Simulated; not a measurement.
# ScCuO2: structure types compared, part 3 of 4

2 trial structures of ScCuO2 are relaxed, then compared.

DFT PBE, scalar-relativistic, plane waves, PAW. Earlier steps stand in the parts before.

## Step 8: Full relaxation (candidate B)

input.yaml

```yaml
crystal:
  lattice:
    - [3.2189003584, 0.0, 0.0]
    - [-1.6094501792, 2.7876494827, 0.0]
    - [0.0, 0.0, 11.404]
  atoms:
    - { symbol: Sc, position: [0.0, 0.0, 0.0] }
    - { symbol: Sc, position: [0.0, 0.0, 0.5] }
    - { symbol: Cu, position: [0.3333333333, 0.6666666667, 0.25] }
    - { symbol: Cu, position: [0.6666666667, 0.3333333333, 0.75] }
    - { symbol: O, position: [0.3333333333, 0.6666666667, 0.08955] }
    - { symbol: O, position: [0.6666666667, 0.3333333333, 0.58955] }
    - { symbol: O, position: [0.3333333333, 0.6666666667, 0.41045] }
    - { symbol: O, position: [0.6666666667, 0.3333333333, 0.91045] }
basis:
  ecutwfc: 420
kpoints:
  mp_grid: { grid: [12, 12, 4] }
hamiltonian:
  xc: pbe
scf:
  occupations: { method: gaussian, width: 0.02 }
output:
  forces: true
  stress: true
  eigenvalues: true
relax:
  adjacent_minimum: "off"
  f_tol: 0.01
  max_steps: 80
  cell: { stress_tol: 0.05 }
```

Launch:

```
dft run input.yaml --threads 1 --pin off --max-ram 2560MiB --backend cpu --events-out ev --progress --plain --runs-dir out
```

Output:

```text
Warning: RAYON_NUM_THREADS=1 ignored (pool sized by the plan → 1); use --threads N
Engine: dft, aarch64-unknown-linux-gnu
Pseudopotentials: kind: paw
Pseudopotential: Sc, paw, valence charge 11, recommended cutoff 420 eV (normal), Sc.paw
Pseudopotential: Cu, paw, valence charge 19, recommended cutoff 420 eV (normal), Cu.paw
Pseudopotential: O, paw, valence charge 6, recommended cutoff 420 eV (normal), O.paw
Functional definition: PBE
  parameter kappa = 0.804
  parameter beta = 0.06672455060314922
  exchange = pbe_x(kappa = kappa, mu = beta*pi^2/3)
  correlation = pbe_c(beta = beta)
Crystal: 8 atoms, lattice volume = 102.330 Å³
Basis set: ecut = 420 eV, 2031 PW (Γ), exchange–correlation on 48×48×160 points (8 copies of the dense FFT grid, shifted against one another)
Bands: 51, of which v1, the nominal top of the filled ones, is band 42 counted from 1 (41 counted from 0)
Symmetry: 24 space group operations
Space group: P63/mmc (ITA 194), of the structure as read, at distance tolerance 4.7e-5 Å
k-points: 57 of 576
Non-local potential: Sc, projectors of the file, l = 0: 3, l = 1: 2, l = 2: 3, l = 3: 1
Non-local potential: Cu, projectors of the file, l = 0: 3, l = 1: 2, l = 2: 3, l = 3: 1
Non-local potential: O, projectors of the file, l = 0: 2, l = 1: 2, l = 2: 1
PAW form: soft (Blöchl's): semilocal exchange-correlation on the pseudo side does not see the compensation charge
PAW one-centre angular grid: Sc, 590 points (default); XC on 64 Gauss nodes
PAW one-centre angular grid: Cu, 590 points (default); XC on 64 Gauss nodes
PAW one-centre angular grid: O, 110 points (default); XC on 64 Gauss nodes
Initial density: superposition of atomic densities (neutral atoms: chi_scale 0, normalization atom), corrected by the library's trained network
Initial wavefunctions: pseudopotential atomic-orbital guess
Functional: x = pbe(κ = 0.804, μ = 0.2195149727645171), c = pbe(β = 0.06672455060314922)
SCF iter   1: F=—  HF=-19800.758427 eV  |F-HF|=—  |Δ(HF+E_count)|=         —  Δρ=1.02e-3  dr2=4.43e-4  ethr=1.77e-3  ⟨swp⟩=5.9  Hψ=9428  notcnv=0
preconditioner: auto → Resta (q_TF=auto, 2.640 Å⁻¹)  ε∞=6.0  [insulator: Δε(μ)=2.342 eV  Ē_g=13.193 eV  σ=0.020 eV  W_gap=1.00  n_scr=38 (ndim 8)  ℏωp=29.4 eV  f_vac=0.016  D(μ)=0.00/eV (n_scr^D=0)  ε∞_Penn≈6.0]
SCF iter   2: F=—  HF=-19800.759172 eV  |F-HF|=—  |Δ(HF+E_count)|=   7.45e-4  Δρ=5.00e-4  dr2=6.84e-5  ethr=5.28e-7  ⟨swp⟩=3.3  Hψ=7085  notcnv=0  defer=47
SCF iter   3: F=—  HF=-19800.759243 eV  |F-HF|=—  |Δ(HF+E_count)|=   7.12e-5  Δρ=4.86e-4  dr2=1.16e-4  ethr=8.14e-8  ⟨swp⟩=2.0  Hψ=5238  notcnv=0  defer=47
SCF iter   4: F=—  HF=-19800.759319 eV  |F-HF|=—  |Δ(HF+E_count)|=   7.59e-5  Δρ=1.18e-4  dr2=8.22e-6  ethr=8.14e-8  ⟨swp⟩=2.0  Hψ=5124  notcnv=0  defer=47
SCF iter   5: F=—  HF=-19800.759329 eV  |F-HF|=—  |Δ(HF+E_count)|=   1.02e-5  Δρ=5.43e-5  dr2=2.32e-6  ethr=9.79e-9  ⟨swp⟩=2.0  Hψ=4088  notcnv=0  defer=47
SCF iter   6: F=-19800.759330 eV  HF=-19800.759330 eV  |F-HF|=3.46e-8  |Δ(HF+E_count)|=   1.38e-6  Δρ=9.75e-6  dr2=8.00e-8  ethr=1.19e-10  ⟨swp⟩=7.0  Hψ=11523  notcnv=0
SCF 1 converged in 6 iterations: F = -19800.759330 eV  dr2 = 8.00e-8
relax step   1: F+E_penalty+E_count = -19800.75933043 eV  Δ(F+E_penalty+E_count) = +0.000e0 eV  max|allowed force component| = 4.884e-2 eV/Å  Δτ_max = 0.0000 Å  P = +2.360 GPa  Ω = 102.330 Å³  (6 SCF iters, dr2 threshold 1.00e-7 eV, accepted)
Crystal: 8 atoms, lattice volume = 103.852 Å³
Basis set: ecut = 420 eV, 2079 PW (Γ), exchange–correlation on 48×48×160 points (8 copies of the dense FFT grid, shifted against one another)
Initial density: handed on by an earlier stage of this run
Initial wavefunctions: those handed on with the density
iter 1 solved again at ethr=8.94e-6 eV; its pass at ethr=3.10e-3 eV (dr2=7.51e-3 eV) is discarded
SCF iter   1: F=—  HF=-19800.768188 eV  |F-HF|=—  |Δ(HF+E_count)|=         —  Δρ=2.75e-3  dr2=7.77e-3  ethr=8.94e-6  ⟨swp⟩=1.8  Hψ=12547  notcnv=0
preconditioner: auto → Resta (q_TF=auto, 2.634 Å⁻¹)  ε∞=5.9  [insulator: Δε(μ)=2.420 eV  Ē_g=13.150 eV  σ=0.020 eV  W_gap=1.00  n_scr=38 (ndim 8)  ℏωp=29.2 eV  f_vac=0.019  D(μ)=0.00/eV (n_scr^D=0)  ε∞_Penn≈5.9]
SCF iter   2: F=—  HF=-19800.767481 eV  |F-HF|=—  |Δ(HF+E_count)|=   7.07e-4  Δρ=2.26e-3  dr2=2.82e-3  ethr=8.94e-6  ⟨swp⟩=2.0  Hψ=4674  notcnv=0
SCF iter   3: F=—  HF=-19800.766792 eV  |F-HF|=—  |Δ(HF+E_count)|=   6.89e-4  Δρ=7.42e-4  dr2=7.24e-4  ethr=3.36e-6  ⟨swp⟩=2.0  Hψ=5616  notcnv=0
SCF iter   4: F=—  HF=-19800.766440 eV  |F-HF|=—  |Δ(HF+E_count)|=   3.52e-4  Δρ=2.43e-4  dr2=6.28e-5  ethr=8.61e-7  ⟨swp⟩=2.0  Hψ=3862  notcnv=0
SCF iter   5: F=—  HF=-19800.766449 eV  |F-HF|=—  |Δ(HF+E_count)|=   8.55e-6  Δρ=1.51e-4  dr2=1.56e-5  ethr=7.48e-8  ⟨swp⟩=2.0  Hψ=4175  notcnv=0
SCF iter   6: F=-19800.766451 eV  HF=-19800.766451 eV  |F-HF|=2.88e-7  |Δ(HF+E_count)|=   2.52e-6  Δρ=2.11e-5  dr2=5.68e-7  ethr=9.52e-10  ⟨swp⟩=4.0  Hψ=11886  notcnv=0
SCF 2 converged in 6 iterations: F = -19800.766451 eV  dr2 = 5.68e-7
relax step   2: F+E_penalty+E_count = -19800.76645147 eV  Δ(F+E_penalty+E_count) = -7.121e-3 eV  max|allowed force component| = 1.354e-2 eV/Å  Δτ_max = 0.0065 Å  P = +0.492 GPa  Ω = 103.852 Å³  energy of the carried Pulay correction = -4.655e-3 eV  (6 SCF iters, dr2 threshold 8.00e-7 eV, accepted)
Crystal: 8 atoms, lattice volume = 104.049 Å³
iter 1 solved again at ethr=3.79e-7 eV; its pass at ethr=3.10e-3 eV (dr2=3.19e-4 eV) is discarded
SCF iter   1: F=—  HF=-19800.767207 eV  |F-HF|=—  |Δ(HF+E_count)|=         —  Δρ=5.79e-4  dr2=2.56e-4  ethr=3.79e-7  ⟨swp⟩=2.0  Hψ=12747  notcnv=0
preconditioner: auto → Resta (q_TF=auto, 2.633 Å⁻¹)  ε∞=5.9  [insulator: Δε(μ)=2.367 eV  Ē_g=13.118 eV  σ=0.020 eV  W_gap=1.00  n_scr=38 (ndim 8)  ℏωp=29.1 eV  f_vac=0.017  D(μ)=0.00/eV (n_scr^D=0)  ε∞_Penn≈5.9]
SCF iter   2: F=—  HF=-19800.766949 eV  |F-HF|=—  |Δ(HF+E_count)|=   2.58e-4  Δρ=3.42e-4  dr2=6.87e-5  ethr=3.05e-7  ⟨swp⟩=2.0  Hψ=4175  notcnv=0
SCF iter   3: F=—  HF=-19800.766934 eV  |F-HF|=—  |Δ(HF+E_count)|=   1.53e-5  Δρ=2.18e-4  dr2=3.48e-5  ethr=8.18e-8  ⟨swp⟩=2.0  Hψ=5191  notcnv=0
SCF iter   4: F=—  HF=-19800.766931 eV  |F-HF|=—  |Δ(HF+E_count)|=   2.47e-6  Δρ=9.04e-5  dr2=7.38e-6  ethr=4.15e-8  ⟨swp⟩=2.0  Hψ=3196  notcnv=0
SCF iter   5: F=-19800.766931 eV  HF=-19800.766931 eV  |F-HF|=2.42e-7  |Δ(HF+E_count)|=   3.51e-8  Δρ=2.62e-5  dr2=7.89e-7  ethr=9.52e-10  ⟨swp⟩=3.1  Hψ=11149  notcnv=0
SCF 3 converged in 5 iterations: F = -19800.766931 eV  dr2 = 7.89e-7
relax step   3: F+E_penalty+E_count = -19800.76693127 eV  Δ(F+E_penalty+E_count) = -4.798e-4 eV  max|allowed force component| = 3.659e-2 eV/Å  Δτ_max = 0.0023 Å  P = +0.082 GPa  Ω = 104.049 Å³  energy of the carried Pulay correction = -5.255e-3 eV  (5 SCF iters, dr2 threshold 8.00e-7 eV, accepted)
[... 9 lines left out ...]
relax step   4: F+E_penalty+E_count = -19800.76694204 eV  Δ(F+E_penalty+E_count) = -1.077e-5 eV  max|allowed force component| = 3.291e-2 eV/Å  Δτ_max = 0.0022 Å  P = +0.020 GPa  Ω = 104.074 Å³  energy of the carried Pulay correction = -5.330e-3 eV  (5 SCF iters, dr2 threshold 3.21e-7 eV, accepted)
[... 9 lines left out ...]
relax step   5: F+E_penalty+E_count = -19800.76700674 eV  Δ(F+E_penalty+E_count) = -6.470e-5 eV  max|allowed force component| = 4.895e-5 eV/Å  Δτ_max = 0.0013 Å  P = +0.000 GPa  Ω = 104.080 Å³  energy of the carried Pulay correction = -5.348e-3 eV  (5 SCF iters, dr2 threshold 6.77e-8 eV, accepted)
[... 11 lines left out ...]
relax step   6: F+E_penalty+E_count = -19800.77291060 eV  Δ(F+E_penalty+E_count) = -5.904e-3 eV  max|allowed force component| = 3.301e-4 eV/Å  Δτ_max = 0.0000 Å  P = +0.094 GPa  Ω = 104.080 Å³  stress off target by 1.16e-1 GPa  SCF on the basis re-selected at this cell (its energy is not comparable with the rows above)  (7 SCF iters)
[... 11 lines left out ...]
relax step   7: F+E_penalty+E_count = -19800.77269234 eV  Δ(F+E_penalty+E_count) = +2.183e-4 eV  max|allowed force component| = 9.728e-5 eV/Å  Δτ_max = 0.0003 Å  P = +0.005 GPa  Ω = 104.160 Å³  energy of the carried Pulay correction = -2.516e-4 eV  (6 SCF iters, dr2 threshold 3.39e-8 eV, accepted)
iter 1 solved again at ethr=8.30e-8 eV; its pass at ethr=3.10e-3 eV (dr2=6.98e-5 eV) is discarded
SCF iter   1: F=—  HF=-19800.773238 eV  |F-HF|=—  |Δ(HF+E_count)|=         —  Δρ=1.20e-5  dr2=4.52e-8  ethr=8.30e-8  ⟨swp⟩=3.1  Hψ=17195  notcnv=0
preconditioner: auto → Resta (q_TF=auto, 2.632 Å⁻¹)  ε∞=5.9  [insulator: Δε(μ)=2.362 eV  Ē_g=13.111 eV  σ=0.020 eV  W_gap=1.00  n_scr=38 (ndim 8)  ℏωp=29.1 eV  f_vac=0.017  D(μ)=0.00/eV (n_scr^D=0)  ε∞_Penn≈5.9]
SCF iter   2: F=—  HF=-19800.773006 eV  |F-HF|=—  |Δ(HF+E_count)|=   2.32e-4  Δρ=8.86e-6  dr2=4.56e-8  ethr=5.38e-11  ⟨swp⟩=3.0  Hψ=6559  notcnv=0
SCF iter   3: F=—  HF=-19800.773006 eV  |F-HF|=—  |Δ(HF+E_count)|=  4.66e-10  Δρ=3.97e-6  dr2=4.94e-9  ethr=5.38e-11  ⟨swp⟩=2.0  Hψ=3628  notcnv=0
SCF iter   4: F=—  HF=-19800.773006 eV  |F-HF|=—  |Δ(HF+E_count)|=   5.18e-9  Δρ=4.52e-6  dr2=1.23e-8  ethr=5.88e-12  ⟨swp⟩=2.0  Hψ=5301  notcnv=0
SCF iter   5: F=—  HF=-19800.773006 eV  |F-HF|=—  |Δ(HF+E_count)|=  9.20e-10  Δρ=5.37e-7  dr2=2.03e-10  ethr=5.88e-12  ⟨swp⟩=2.0  Hψ=4132  notcnv=0
SCF iter   6: F=-19800.773006 eV  HF=-19800.773006 eV  |F-HF|=1.82e-11  |Δ(HF+E_count)|=  3.64e-12  Δρ=2.02e-7  dr2=2.00e-11  ethr=1.00e-12  ⟨swp⟩=4.0  Hψ=9092  notcnv=0
SCF 8 converged in 6 iterations: F = -19800.773006 eV  dr2 = 2.00e-11
relax step   8: F+E_penalty+E_count = -19800.77300648 eV  Δ(F+E_penalty+E_count) = -3.141e-4 eV  max|allowed force component| = 1.079e-4 eV/Å  Δτ_max = 0.0000 Å  P = +0.007 GPa  Ω = 104.160 Å³  stress off target by 8.35e-3 GPa  SCF on the basis re-selected at this cell (its energy is not comparable with the rows above)  (6 SCF iters)
basis re-selected at this cell: Δ(F+E_penalty+E_count) = -3.141e-4 eV, ΔP = +0.002 GPa vs the last step (what re-selecting the basis moved, of the pressure what is left beyond the Pulay correction that the steps carried, after the strain that the cell walked since its last selection, with what the two solves' SCF thresholds leave and, on support functions, any second-order correction that the steps lacked; it is no measure of the basis error at this ecutwfc). This SCF's stress stands 8.35e-3 GPa from its target on what of the cell is left free (relax.cell.stress_tol is 5.00e-2 GPa) and its largest allowed force component is 1.08e-4 eV/Å (relax.f_tol is 1.00e-2 eV/Å): within both
SCF converged after 6 iterations
Free energy (F): -19800.773006 eV
Harris-Foulkes:  -19800.773006 eV  (|F-HF|=1.82e-11)
Internal energy: -19800.773006 eV  (E = F + TS)
E sigma→0 (E₀):  -19800.773006 eV
Fermi energy:    10.335081 eV
--- Per-component energies (eV) ---
  E_band       = -1279.541535
  E_kinetic    = 1825.925028
  E_local      = -13298.991254  (includes V_loc(G=0)·N_el)
  E_nonlocal   = 1138.910449
  E_hartree    = 5604.551219
  E_xc         = -683.634334
  E_vxc        = -866.873201  (∫ρ·V_xc dr)
  E_paw        = -5873.944638  (= ΣΔE_a)
  E_vpaw       = -1287.625741  (= ΣTr[D̂ρ^β])
  E_aug_tail   = 0.010340  (compensation charges beyond the density's cutoff)
  E_ewald      = -8513.599816
  E_smearing   = -0.000000  (= −TS)
  E_closure    = 0.000000  (closes the sum)
  Σ components = -19800.773006   (vs F -19800.773006, Δ=0.00e0)
--- Forces (eV/Å), atoms counted from 1 ---
  atom   1  Sc    -0.00000000     0.00000000     0.00000000
  atom   2  Sc    -0.00000000     0.00000000     0.00000000
  atom   3  Cu    -0.00000000    -0.00000000    -0.00000000
  atom   4  Cu    -0.00000000     0.00000000     0.00000000
  atom   5  O      0.00000000    -0.00000000    -0.00010795
  atom   6  O     -0.00000000     0.00000000    -0.00010795
  atom   7  O      0.00000000    -0.00000000     0.00010795
  atom   8  O     -0.00000000     0.00000000     0.00010795
  max |Σ_I F_I| component: 1.62e-17 eV/Å
--- Stress (GPa, compression-positive) ---
        0.008348      -0.000000      -0.000000
       -0.000000       0.008348      -0.000000
       -0.000000      -0.000000       0.003618
  P = ⅓ Tr σ = 0.0068 GPa (0.068 kbar)
--- Band table (eV; the first three rows and the last of 57) ---
  k-point 0: bands = ["-101.9902", "-101.9902", "-59.5711", "-59.5711", "-59.2873", "-59.2873", "-59.2873", "-59.2873", "-39.6330", "-39.6329", "-18.4075", "-18.4054", "-18.0662", "-18.0662", "-18.0662", "-18.0662", "-9.3759", "-9.2071", "-8.3580", "-8.1409", "2.7336", "3.9831", "4.3828", "4.8352", "4.8352", "5.0648", "5.0648", "6.1134", "6.3837", "6.3837", "6.4465", "6.5273", "7.1123", "7.1123", "7.9333", "7.9333", "7.9378", "7.9378", "8.2971", "8.2971", "8.9330", "8.9330", "11.6630", "12.5249", "12.5249", "12.5375", "12.5375", "12.9928", "13.1238", "13.3902", "15.0834"]
  k-point 1: bands = ["-101.9902", "-101.9902", "-59.5711", "-59.5711", "-59.2873", "-59.2873", "-59.2873", "-59.2873", "-39.6330", "-39.6329", "-18.4072", "-18.4057", "-18.0662", "-18.0662", "-18.0662", "-18.0662", "-9.3549", "-9.2367", "-8.3215", "-8.1691", "2.8349", "3.5722", "4.8521", "4.8628", "4.8628", "5.0228", "5.0228", "5.9238", "6.4648", "6.4791", "6.4791", "6.5178", "6.9800", "6.9800", "7.9340", "7.9340", "7.9372", "7.9372", "8.4218", "8.4218", "8.8589", "8.8589", "11.8461", "12.5271", "12.5271", "12.5359", "12.5359", "12.8446", "13.0488", "13.3271", "15.3225"]
  k-point 2: bands = ["-101.9902", "-101.9902", "-59.5711", "-59.5711", "-59.2873", "-59.2873", "-59.2873", "-59.2873", "-39.6330", "-39.6330", "-18.4064", "-18.4064", "-18.0662", "-18.0662", "-18.0662", "-18.0662", "-9.2999", "-9.2999", "-8.2413", "-8.2413", "3.1267", "3.1267", "4.9358", "4.9358", "4.9358", "4.9358", "5.4517", "5.4517", "6.4937", "6.4937", "6.7140", "6.7140", "6.7140", "6.7140", "7.9356", "7.9356", "7.9356", "7.9356", "8.6620", "8.6620", "8.6620", "8.6620", "12.3082", "12.3082", "12.5318", "12.5318", "12.5318", "12.5318", "13.1829", "13.1829", "15.4936"]
  k-point 56: bands = ["-101.9899", "-101.9899", "-59.5708", "-59.5708", "-59.2898", "-59.2898", "-59.2898", "-59.2898", "-39.5705", "-39.5705", "-18.4435", "-18.4435", "-18.4428", "-18.4428", "-18.2345", "-18.2345", "-8.5504", "-8.5504", "-8.3713", "-8.3713", "3.9482", "3.9482", "4.7209", "4.7209", "4.8359", "4.8359", "4.8622", "4.8622", "5.6989", "5.6989", "5.9714", "5.9714", "7.9960", "7.9960", "8.0068", "8.0068", "8.3760", "8.3760", "8.6402", "8.6402", "9.1416", "9.1416", "12.2655", "12.2655", "13.1726", "13.1726", "13.2331", "13.2331", "14.1795", "14.1795", "14.8238"]
--- Relaxed structure (6 steps of the walk, 6 accepted, 2 SCFs on fresh bases) ---
  F+E_penalty+E_count = -19800.77300648 eV   max|allowed force component| = 1.079e-4 eV/Å   (the final SCF, on the basis selected at the relaxed cell)
  cell:  # Å, volume = 104.1603 Å³
    - [3.2442984496990936, -7.06880136204512e-34, 8.559876649351516e-35]
    - [-1.6221492248495468, 2.809644874897886, 7.176381847689469e-34]
    - [3.032614322874457e-34, 3.110875337658314e-33, 11.426941420252101]
  atoms:
    - { symbol: Sc, position: [-4.969153998022614e-35, -7.43167767961425e-35, -1.0295115178936058e-84] }
    - { symbol: Sc, position: [2.8090335497034702e-34, 7.095458640999604e-36, 0.49999999999999994] }
    - { symbol: Cu, position: [0.33333333333333337, 0.6666666666666667, 0.24999999999999997] }
    - { symbol: Cu, position: [0.6666666666666666, 0.33333333333333337, 0.75] }
    - { symbol: O, position: [0.33333333333333337, 0.6666666666666667, 0.0890801556952194] }
    - { symbol: O, position: [0.6666666666666666, 0.33333333333333337, 0.5890801556952194] }
    - { symbol: O, position: [0.33333333333333337, 0.6666666666666667, 0.4109198443047805] }
    - { symbol: O, position: [0.6666666666666666, 0.33333333333333337, 0.9109198443047803] }
```

It took 1.8 min on 1 thread of Arm Neoverse V2, shared host; peak memory 0.53 GiB.

Relaxation path:

```
step  energy from step 1 (eV/cell)  largest force component (eV/Å)  pressure (GPa)  volume (Å³)
   1                        0.0000                          0.0488            2.36       102.33
   2                       -0.0071                          0.0135            0.49       103.85
   3                       -0.0076                          0.0366            0.08       104.05
   4                       -0.0076                          0.0329            0.02       104.07
   5                       -0.0077                          0.0000            0.00       104.08
   6                       -0.0136                          0.0003            0.09       104.08
   7                       -0.0134                          0.0001            0.00       104.16
   8                       -0.0137                          0.0001            0.01       104.16
```

Step 1 is the start. Steps 6, 8 each repeat the geometry before them on a plane-wave basis chosen anew, so the energy can jump there without any move.

|  | before | after | change |
| --- | --- | --- | --- |
| a (Å) | 3.219 | 3.244 | +0.8 % |
| b (Å) | 3.219 | 3.244 | +0.8 % |
| c (Å) | 11.404 | 11.427 | +0.2 % |
| volume (Å³/atom) | 12.79 | 13.02 | +1.8 % |
| shortest distance (Å) | 1.830 | 1.839 | +0.5 % |
| space group (0.01 Å) | P6_3/mmc | P6_3/mmc | same |

Forces and stress were held to the start's 24 operations: a distortion of lower symmetry was not tested.

(Part 3 of 4 ends here.)
